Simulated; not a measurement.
# Mg: a listed cell, distorted in several ways

How do energy, forces, pressure and gap of Mg change under random distortions, further strains and shifts, swapped elements, distortions that keep the symmetry, other functionals? Each case is one self-consistent run.

Method: DFT PBE, scalar-relativistic, plane waves, PAW.

### Step 1. The starting structure

It takes space group Fm-3m (No. 225, cubic). Conventional cell: a = 4.489 Å, b = 4.489 Å, c = 4.489 Å, α = 90.00°, β = 90.00°, γ = 90.00°. Mg (site symmetry m-3m) is surrounded by 12 Mg at 3.17 Å.

Coordinates:

```cif
data_structure
_symmetry_space_group_name_H-M 'Fm-3m'
_symmetry_Int_Tables_number 225
_cell_length_a 4.4885
_cell_length_b 4.4885
_cell_length_c 4.4885
_cell_angle_alpha 90.000
_cell_angle_beta 90.000
_cell_angle_gamma 90.000
_cell_volume 90.43
loop_
_atom_site_label
_atom_site_type_symbol
_atom_site_symmetry_multiplicity
_atom_site_Wyckoff_symbol
_atom_site_fract_x
_atom_site_fract_y
_atom_site_fract_z
_atom_site_occupancy
Mg1 Mg 4 a 0.00000 0.00000 0.00000 1
```

The structure comes from the Materials Project (structure only).

### Step 2. Another functional, on a distorted cell: LDA

The change: strain xx, yy, zz, yz, xz, xy = -1.6, -1.6, -1.6, +0.0, +0.0, +0.0 %.

The input, input.yaml:

```yaml
crystal:
  lattice:
    - [0.0, 2.2079439379, 2.2079439379]
    - [2.2079439379, 0.0, 2.2079439379]
    - [2.2079439379, 2.2079439379, 0.0]
  atoms:
    - { symbol: Mg, position: [0.0, 0.0, 0.0] }
basis:
  ecutwfc: 420
kpoints:
  mp_grid: { grid: [16, 16, 16] }
hamiltonian:
  xc: lda
scf:
  occupations: { method: gaussian, width: 0.1 }
output:
  forces: true
  stress: true
  eigenvalues: true
```

The run is started by

```sh
$ dft run input.yaml --threads 1 --pin off --max-ram 1331MiB --backend cpu --events-out ev --progress --plain --runs-dir out
```

The program printed (excerpt; [...] marks lines left out):

```text
Warning: RAYON_NUM_THREADS=1 ignored (pool sized by the plan → 1); use --threads N
[...]
Pseudopotentials: kind: paw
Pseudopotential: Mg, paw, valence charge 10, recommended cutoff 420 eV (normal), Mg.paw
Functional definition: SPW92
[...]
Crystal: 1 atoms, lattice volume = 21.528 Å³
Basis set: ecut = 420 eV, 411 PW (Γ)
Bands: 9, of which v1, the nominal top of the filled ones, is band 5 counted from 1 (4 counted from 0)
Symmetry: 48 space group operations
Space group: Fm-3m (ITA 225), of the structure as read, at distance tolerance 2.8e-5 Å
k-points: 145 of 4096
[...]
SCF iter   1: F=—  HF=-1901.592582 eV  |F-HF|=—  |Δ(HF+E_count)|=         —  Δρ=6.59e-3  dr2=3.08e-3  ethr=1.77e-3  ⟨swp⟩=5.4  Hψ=9150  notcnv=0
[...]
SCF iter   6: F=-1901.588695 eV  HF=-1901.588695 eV  |F-HF|=3.05e-11  |Δ(HF+E_count)|=  9.72e-10  Δρ=3.96e-7  dr2=3.81e-11  ethr=2.97e-11  ⟨swp⟩=2.1  Hψ=3410  notcnv=0
[...]
SCF converged after 6 iterations
Free energy (F): -1901.588695 eV
[...]
E sigma→0 (E₀):  -1901.587283 eV
Entropy (-TS):   -0.002823 eV (-2.823 meV/atom)
Fermi energy:    5.973328 eV
[...]
--- Forces (eV/Å), atoms counted from 1 ---
  atom   1  Mg     0.00000000     0.00000000    -0.00000000
[...]
--- Stress (GPa, compression-positive) ---
        0.459225      -0.000000       0.000000
       -0.000000       0.459225      -0.000000
        0.000000      -0.000000       0.459225
  P = ⅓ Tr σ = 0.4592 GPa (4.592 kbar)
--- Band table (eV; the first three rows and the last of 145) ---
  k-point 0: bands = ["-69.2501", "-36.6555", "-36.6555", "-36.6555", "-1.2031", "18.6704", "18.6704", "18.6704", "20.8243"]
[...]
```

It took 2.8 s on 1 thread of an x86-64 CPU, shared host; peak memory 0.3 GiB.

### Step 3. Substitution of an element, cell strained: Mg → Be, first probe

What differs from the listed cell: Be takes all sites of Mg, and lengths are scaled by 0.809 as a first guess of the size; strain xx, yy, zz, yz, xz, xy = -1.9, -1.9, -1.9, +0.0, +0.0, +0.0 %.

The input, input.yaml:

```yaml
crystal:
  lattice:
    - [0.0, 1.7800474039, 1.7800474039]
    - [1.7800474039, 0.0, 1.7800474039]
    - [1.7800474039, 1.7800474039, 0.0]
  atoms:
    - { symbol: Be, position: [0.0, 0.0, 0.0] }
basis:
  ecutwfc: 420
kpoints:
  mp_grid: { grid: [8, 8, 8] }
hamiltonian:
  xc: pbe
scf:
  occupations: { method: gaussian, width: 0.1 }
output:
  forces: true
  stress: true
  eigenvalues: true
```

The run is started by

```sh
$ dft run input.yaml --threads 1 --pin off --max-ram 1331MiB --backend cpu --events-out ev --progress --plain --runs-dir out
```

The program printed (excerpt; [...] marks lines left out):

```text
[...]
SCF converged after 6 iterations
Free energy (F): -92.377671 eV
[...]
E sigma→0 (E₀):  -92.377136 eV
Entropy (-TS):   -0.001071 eV (-1.071 meV/atom)
Fermi energy:    5.356258 eV
[...]
--- Forces (eV/Å), atoms counted from 1 ---
  atom   1  Be     0.00000000     0.00000000     0.00000000
[...]
--- Stress (GPa, compression-positive) ---
      -23.822417       0.000000      -0.000000
        0.000000     -23.822417      -0.000000
        0.000000       0.000000     -23.822417
  P = ⅓ Tr σ = -23.8224 GPa (-238.224 kbar)
--- Band table (eV; the first three rows and the last of 29) ---
  k-point 0: bands = ["-4.2586", "20.0682", "20.0682", "20.0682", "28.8725"]
[...]
```

Run time: 0.81 s. Hardware: 1 thread of an x86-64 CPU, shared host; peak memory 0.26 GiB.

### Step 4. One element swapped, cell strained: Mg → Be

Changes to input.yaml since step 3:

```diff
@@ -10,3 +10,3 @@
 kpoints:
-  mp_grid: { grid: [8, 8, 8] }
+  mp_grid: { grid: [20, 20, 20] }
 hamiltonian:
```

The run is started by

```sh
$ dft run input.yaml --threads 1 --pin off --max-ram 1331MiB --backend cpu --events-out ev --progress --plain --runs-dir out
```

The program printed (excerpt; [...] marks lines left out):

```text
Warning: RAYON_NUM_THREADS=1 ignored (pool sized by the plan → 1); use --threads N
[...]
[... 1 set-up line as earlier in the session ...]
Pseudopotential: Be, paw, valence charge 2, recommended cutoff 420 eV (normal), Be.paw
Functional definition: PBE
[...]
Crystal: 1 atoms, lattice volume = 11.280 Å³
Basis set: ecut = 420 eV, 229 PW (Γ), exchange–correlation on 36×36×36 points (8 copies of the dense FFT grid, shifted against one another)
Bands: 5, of which v1, the nominal top of the filled ones, is band 1 counted from 1 (0 counted from 0)
[... 1 set-up line as earlier in the session ...]
Space group: Fm-3m (ITA 225), of the structure as read, at distance tolerance 2.2e-5 Å
k-points: 256 of 8000
[...]
SCF iter   1: F=—  HF=-92.361522 eV  |F-HF|=—  |Δ(HF+E_count)|=         —  Δρ=8.18e-4  dr2=4.00e-5  ethr=1.77e-3  ⟨swp⟩=5.1  Hψ=12245  notcnv=0
[...]
SCF iter   6: F=-92.361553 eV  HF=-92.361553 eV  |F-HF|=2.84e-14  |Δ(HF+E_count)|=  2.53e-12  Δρ=1.58e-8  dr2=1.48e-14  ethr=1.00e-12  ⟨swp⟩=1.0  Hψ=3112  notcnv=0
[...]
SCF converged after 6 iterations
Free energy (F): -92.361553 eV
[...]
E sigma→0 (E₀):  -92.360829 eV
Entropy (-TS):   -0.001449 eV (-1.449 meV/atom)
Fermi energy:    5.172670 eV
[...]
--- Forces (eV/Å), atoms counted from 1 ---
  atom   1  Be     0.00000000     0.00000000     0.00000000
[...]
--- Stress (GPa, compression-positive) ---
      -23.330667       0.000000      -0.000000
        0.000000     -23.330667       0.000000
       -0.000000      -0.000000     -23.330667
  P = ⅓ Tr σ = -23.3307 GPa (-233.307 kbar)
--- Band table (eV; the first three rows and the last of 256) ---
  k-point 0: bands = ["-4.2590", "20.0662", "20.0662", "20.0662", "28.8722"]
[...]
```

Run time: 2.5 s. Hardware: 1 thread of an x86-64 CPU, shared host; peak memory 0.29 GiB.

### Step 5. A distortion that keeps the symmetry

Against the listed cell: strain xx, yy, zz, yz, xz, xy = -1.2, -1.2, -1.2, +0.0, +0.0, +0.0 %.

The input, input.yaml:

```yaml
crystal:
  lattice:
    - [0.0, 2.2177737792, 2.2177737792]
    - [2.2177737792, 0.0, 2.2177737792]
    - [2.2177737792, 2.2177737792, 0.0]
  atoms:
    - { symbol: Mg, position: [0.0, 0.0, 0.0] }
basis:
  ecutwfc: 420
kpoints:
  mp_grid: { grid: [16, 16, 16] }
hamiltonian:
  xc: pbe
scf:
  occupations: { method: gaussian, width: 0.1 }
output:
  forces: true
  stress: true
  eigenvalues: true
```

The run is started by

```sh
$ dft run input.yaml --threads 1 --pin off --max-ram 1331MiB --backend cpu --events-out ev --progress --plain --runs-dir out
```

The program printed (excerpt; [...] marks lines left out):

```text
Warning: RAYON_NUM_THREADS=1 ignored (pool sized by the plan → 1); use --threads N
[...]
[... 3 set-up lines as earlier in the session ...]
[...]
Crystal: 1 atoms, lattice volume = 21.816 Å³
Basis set: ecut = 420 eV, 411 PW (Γ), exchange–correlation on 48×48×48 points (8 copies of the dense FFT grid, shifted against one another)
Bands: 9, of which v1, the nominal top of the filled ones, is band 5 counted from 1 (4 counted from 0)
[... 2 set-up lines as earlier in the session ...]
k-points: 145 of 4096
[...]
SCF iter   1: F=—  HF=-1923.780258 eV  |F-HF|=—  |Δ(HF+E_count)|=         —  Δρ=4.39e-4  dr2=1.57e-5  ethr=1.77e-3  ⟨swp⟩=5.4  Hψ=9121  notcnv=0
[...]
SCF iter   6: F=-1923.780383 eV  HF=-1923.780383 eV  |F-HF|=2.36e-11  |Δ(HF+E_count)|=   1.66e-9  Δρ=6.54e-7  dr2=6.42e-11  ethr=5.67e-11  ⟨swp⟩=1.8  Hψ=4337  notcnv=0
[...]
SCF converged after 6 iterations
Free energy (F): -1923.780383 eV
[...]
E sigma→0 (E₀):  -1923.778919 eV
Entropy (-TS):   -0.002929 eV (-2.929 meV/atom)
Fermi energy:    6.056958 eV
[...]
--- Forces (eV/Å), atoms counted from 1 ---
  atom   1  Mg     0.00000000     0.00000000     0.00000000
[...]
--- Stress (GPa, compression-positive) ---
        2.308286      -0.000000      -0.000000
       -0.000000       2.308286      -0.000000
       -0.000000       0.000000       2.308286
  P = ⅓ Tr σ = 2.3083 GPa (23.083 kbar)
--- Band table (eV; the first three rows and the last of 145) ---
  k-point 0: bands = ["-69.8415", "-36.5752", "-36.5752", "-36.5752", "-1.0752", "18.7311", "18.7311", "18.7311", "20.9575"]
[...]
```

Wall time 3.4 s (1 thread of an x86-64 CPU, shared host); peak memory 0.3 GiB.

### Step 6. Variant: mixing.algorithm anderson, mixing.beta 0.1

Changes to input.yaml since step 5:

```diff
@@ -15,5 +15,6 @@
   occupations: { method: gaussian, width: 0.1 }
+  mixing: { algorithm: anderson, beta: 0.1 }
 output:
   forces: true
+  eigenvalues: true
   stress: true
-  eigenvalues: true
```

The run is started by

```sh
$ dft run input.yaml --threads 1 --pin off --max-ram 1331MiB --backend cpu --events-out ev --progress --plain --runs-dir out
```

The program printed (excerpt; [...] marks lines left out):

```text
Warning: RAYON_NUM_THREADS=1 ignored (pool sized by the plan → 1); use --threads N
[...]
[... 3 set-up lines as earlier in the session ...]
[...]
Crystal: 1 atoms, lattice volume = 21.816 Å³
Basis set: ecut = 420 eV, 411 PW (Γ), exchange–correlation on 48×48×48 points (8 copies of the dense FFT grid, shifted against one another)
Bands: 9, of which v1, the nominal top of the filled ones, is band 5 counted from 1 (4 counted from 0)
[... 2 set-up lines as earlier in the session ...]
k-points: 145 of 4096
[...]
SCF iter   1: F=—  HF=-1923.780258 eV  |F-HF|=—  |Δ(HF+E_count)|=         —  Δρ=4.39e-4  dr2=1.57e-5  ethr=1.77e-3  ⟨swp⟩=5.4  Hψ=9121  notcnv=0
[...]
SCF iter   5: F=-1923.780383 eV  HF=-1923.780383 eV  |F-HF|=8.51e-8  |Δ(HF+E_count)|=   2.16e-9  Δρ=2.77e-5  dr2=6.61e-8  ethr=1.00e-9  ⟨swp⟩=5.0  Hψ=5829  notcnv=0
[...]
SCF converged after 5 iterations
Stability not checked: this state was not tested for a lower state beside it, because the mixer in use, unlike msr1, does not test its closes by its own steps (another_mixer; see scf.mixing.algorithm and scf.lower_state_search)
Free energy (F): -1923.780383 eV
[...]
E sigma→0 (E₀):  -1923.778919 eV
Entropy (-TS):   -0.002929 eV (-2.929 meV/atom)
Fermi energy:    6.056937 eV
[...]
--- Forces (eV/Å), atoms counted from 1 ---
  atom   1  Mg    -0.00000000     0.00000000    -0.00000000
[...]
--- Stress (GPa, compression-positive) ---
        2.308151       0.000000      -0.000000
       -0.000000       2.308151      -0.000000
       -0.000000       0.000000       2.308151
  P = ⅓ Tr σ = 2.3082 GPa (23.082 kbar)
--- Band table (eV; the first three rows and the last of 145) ---
  k-point 0: bands = ["-69.8425", "-36.5763", "-36.5763", "-36.5763", "-1.0752", "18.7311", "18.7311", "18.7311", "20.9575"]
[...]
```

It took 3 s on 1 thread of an x86-64 CPU, shared host; peak memory 0.3 GiB.

```tsv
run	ending	energy change	pressure (GPa)	gap (eV)	force (eV/Å)	cycles	time
step 5	converged	0	2.3	0.00	0.00	6	3.4 s
variant	converged	0.0 meV/atom	2.3	0.00	0.00	5	3 s
```

With the changed mixing the energy agrees within 0.5 meV/atom. Cost: 5 SCF cycles against 6.

[end of part 1 of 2]
